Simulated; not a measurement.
# NaLiICl: a line through a two-coordinate scan, part 2 of 2

How does the energy of NaLiICl (P4/mmm, No. 123; 4 atoms in the cell) vary with amplitude of mode 1 (195i cm⁻¹), at amplitude of mode 5 (50 cm⁻¹) = −0.384 Å?

DFT PBEsol, scalar-relativistic, plane waves, PAW. Earlier steps stand in the parts before.

### 6 The run at (−0.14 Å, −0.384 Å)

input.yaml reads:

```yaml
crystal:
  lattice:
    - [4.0304575563, 0.0, 0.0]
    - [0.0, 4.0304575563, 0.0]
    - [0.0, 0.0, 6.0750998559]
  atoms:
    - { symbol: Na, position: [0.4047254574, 0.5, 0.4996287183] }
    - { symbol: Li, position: [0.0198914312, 0.0, -0.0230448887] }
    - { symbol: I, position: [0.5343977292, 0.5, 0.000137893] }
    - { symbol: Cl, position: [-0.0652449188, 0.0, 0.5042586169] }
basis:
  ecutwfc: 520.0
kpoints:
  mp_grid: { grid: [6, 6, 4] }
hamiltonian:
  xc: pbesol
scf:
  occupations: { method: gaussian, width: 0.05 }
output:
  forces: true
  stress: true
  eigenvalues: true
```

Launch:

```bash
> dft run input.yaml --threads 1 --pin off --max-ram 2048MiB --backend cpu --events-out ev --progress --plain --runs-dir out
```

What it wrote, cut to the lines that bear on the results:

```text
Warning: RAYON_NUM_THREADS=1 ignored (pool sized by the plan → 1); use --threads N
[...]
Pseudopotentials: kind: paw
Pseudopotential: Na, paw, valence charge 9, recommended cutoff 420 eV (normal), Na.paw
Pseudopotential: Li, paw, valence charge 3, recommended cutoff 420 eV (normal), Li.paw
Pseudopotential: I, paw, valence charge 17, recommended cutoff 420 eV (normal), I.paw
Pseudopotential: Cl, paw, valence charge 7, recommended cutoff 420 eV (normal), Cl.paw
Functional definition: PBEsol
[...]
Crystal: 4 atoms, lattice volume = 98.687 Å³
Basis set: ecut = 520 eV, 2695 PW (Γ), exchange–correlation on 60×60×96 points (8 copies of the dense FFT grid, shifted against one another)
Bands: 22, of which v1, the nominal top of the filled ones, is band 18 counted from 1 (17 counted from 0)
Symmetry: 2 space group operations
Space group: Pm (ITA 6), of the structure as read, at distance tolerance 4.6e-5 Å
k-points: 56 of 144 (time reversal used)
[...]
SCF iter   1: F=—  HF=-10177.790766 eV  |F-HF|=—  |Δ(HF+E_count)|=         —  Δρ=3.03e-3  dr2=1.02e-2  ethr=1.77e-3  ⟨swp⟩=6.8  Hψ=6352  notcnv=0
[...]
SCF iter   7: F=-10177.785812 eV  HF=-10177.785812 eV  |F-HF|=2.46e-10  |Δ(HF+E_count)|=   9.83e-8  Δρ=1.55e-6  dr2=2.18e-9  ethr=2.78e-10  ⟨swp⟩=7.0  Hψ=5576  notcnv=0
[...]
SCF converged after 7 iterations
Free energy (F): -10177.785812 eV
[...]
E sigma→0 (E₀):  -10177.785812 eV
Fermi energy:    5.131547 eV
[...]
--- Forces (eV/Å), atoms counted from 1 ---
  atom   1  Na     0.10081851     0.00000000    -0.01613381
  atom   2  Li    -0.00748688     0.00000000    -0.12183544
  atom   3  I     -0.17790685     0.00000000     0.01901394
  atom   4  Cl     0.08456835     0.00000000     0.11894355
[...]
--- Stress (GPa, compression-positive) ---
       -0.116187       0.000000      -0.233356
        0.000000       0.265071       0.000000
       -0.233356       0.000000      -0.129423
  P = ⅓ Tr σ = 0.0065 GPa (0.065 kbar)
--- Band table (eV; the first three rows and the last of 56) ---
[... band rows left out ...]
[...]
```

It took 14 s on 1 thread of Intel Xeon Platinum 8375C at 2.90GHz (Ice Lake), shared host; peak memory 0.47 GiB.

Energy on the map's scale: 30 meV.

### 7 Grid point (0.00 Å, −0.384 Å)

input.yaml reads:

```yaml
crystal:
  lattice:
    - [4.0304575563, 0.0, 0.0]
    - [0.0, 4.0304575563, 0.0]
    - [0.0, 0.0, 6.0750998559]
  atoms:
    - { symbol: Na, position: [0.4047254574, 0.5, 0.5] }
    - { symbol: Li, position: [0.0198914312, 0.0, 0.0] }
    - { symbol: I, position: [0.5343977292, 0.5, 0.0] }
    - { symbol: Cl, position: [-0.0652449188, 0.0, 0.5] }
basis:
  ecutwfc: 520.0
kpoints:
  mp_grid: { grid: [6, 6, 4] }
hamiltonian:
  xc: pbesol
scf:
  occupations: { method: gaussian, width: 0.05 }
output:
  forces: true
  stress: true
  eigenvalues: true
```

Launch:

```bash
> dft run input.yaml --threads 1 --pin off --max-ram 2048MiB --backend cpu --events-out ev --progress --plain --runs-dir out
```

What it wrote, cut to the lines that bear on the results:

```text
Warning: RAYON_NUM_THREADS=1 ignored (pool sized by the plan → 1); use --threads N
[...]
[... 6 set-up lines as earlier in the session ...]
[...]
Crystal: 4 atoms, lattice volume = 98.687 Å³
Basis set: ecut = 520 eV, 2695 PW (Γ), exchange–correlation on 60×60×96 points (8 copies of the dense FFT grid, shifted against one another)
Bands: 22, of which v1, the nominal top of the filled ones, is band 18 counted from 1 (17 counted from 0)
Symmetry: 4 space group operations
Space group: Pmm2 (ITA 25), of the structure as read, at distance tolerance 4.6e-5 Å
k-points: 48 of 144 (time reversal used)
[...]
SCF iter   1: F=—  HF=-10177.780531 eV  |F-HF|=—  |Δ(HF+E_count)|=         —  Δρ=3.06e-3  dr2=1.06e-2  ethr=1.77e-3  ⟨swp⟩=6.9  Hψ=5434  notcnv=0
[...]
SCF iter   6: F=-10177.775484 eV  HF=-10177.775484 eV  |F-HF|=1.56e-8  |Δ(HF+E_count)|=   7.81e-7  Δρ=4.69e-6  dr2=2.04e-8  ethr=2.78e-10  ⟨swp⟩=7.5  Hψ=4981  notcnv=0
[...]
SCF converged after 6 iterations
Free energy (F): -10177.775484 eV
[...]
E sigma→0 (E₀):  -10177.775484 eV
Fermi energy:    5.125259 eV
[...]
--- Forces (eV/Å), atoms counted from 1 ---
  atom   1  Na     0.09995394     0.00000000    -0.00000000
  atom   2  Li    -0.00288261     0.00000000     0.00000000
  atom   3  I     -0.17912681     0.00000000     0.00000000
  atom   4  Cl     0.08204509     0.00000000    -0.00000000
[...]
--- Stress (GPa, compression-positive) ---
       -0.103173       0.000000       0.000000
        0.000000       0.273582       0.000000
        0.000000       0.000000      -0.164866
  P = ⅓ Tr σ = 0.0018 GPa (0.018 kbar)
--- Band table (eV; the first three rows and the last of 48) ---
[... band rows left out ...]
[...]
```

It took 18 s on 1 thread of Intel Xeon Platinum 8375C at 2.90GHz (Ice Lake), shared host; peak memory 0.46 GiB.

On the map this point reads 41 meV.

### 8 What came out

The summary covers parts 1 to 2.

```
amplitude of mode 1 (195i cm⁻¹), largest displacement (Å)  step  energy (meV)  slope (meV per Å)  pressure (GPa)  band gap on the k-mesh (eV)  largest force on an atom (eV/Å)
                                                    −0.70     3           −46               −371            0.75                         3.76                            0.333
                                                    −0.56     4           −61                 93            0.32                         3.89                            0.163
                                                    −0.42     –           −34                255            0.11                         3.99                            0.252
                                                    −0.28     5           2.1                247            0.03                         4.06                            0.228
                                                    −0.14     6            30                144            0.01                         4.10                            0.179
                                                     0.00     7            41                  0            0.00                         4.11                            0.179
                                                     0.14     –            30               −144            0.01                         4.10                            0.179
                                                     0.28     –           2.1               −247            0.03                         4.06                            0.228
                                                     0.42     –           −34               −255            0.11                         3.99                            0.252
                                                     0.56     –           −61                −93            0.32                         3.89                            0.163
                                                     0.70     –           −46                371            0.75                         3.76                            0.333
```

Energies count from the relaxed high-symmetry cell. Rows without a step come from runs not printed here or follow by symmetry. Slopes come from the forces (and the stress, where the cell changes), not from differences of energies.

What this shows: The lowest point of the line is at −0.56 Å, −61 meV from the zero. The line crosses 2 dips, all of one depth. Energies and slopes round the minimum, fitted together, put the minimum at −0.599 Å, with a curvature of about 2700 meV per Å². The highest point computed, at 0.00 Å, lies 102 meV above the lowest. This is one cut through a surface in two coordinates; the map's lowest point lies off it. The reference is no minimum along the unstable mode, and wells on the map were not tested along the other modes. Spin-orbit coupling is left out, which matters for the bands of I.

The gaps are Kohn-Sham values of a semilocal functional, not quasiparticle or optical gaps. Such gaps usually fall short of the measured ones; spin-orbit coupling, left out here, narrows gaps with I, so the two errors partly cancel.
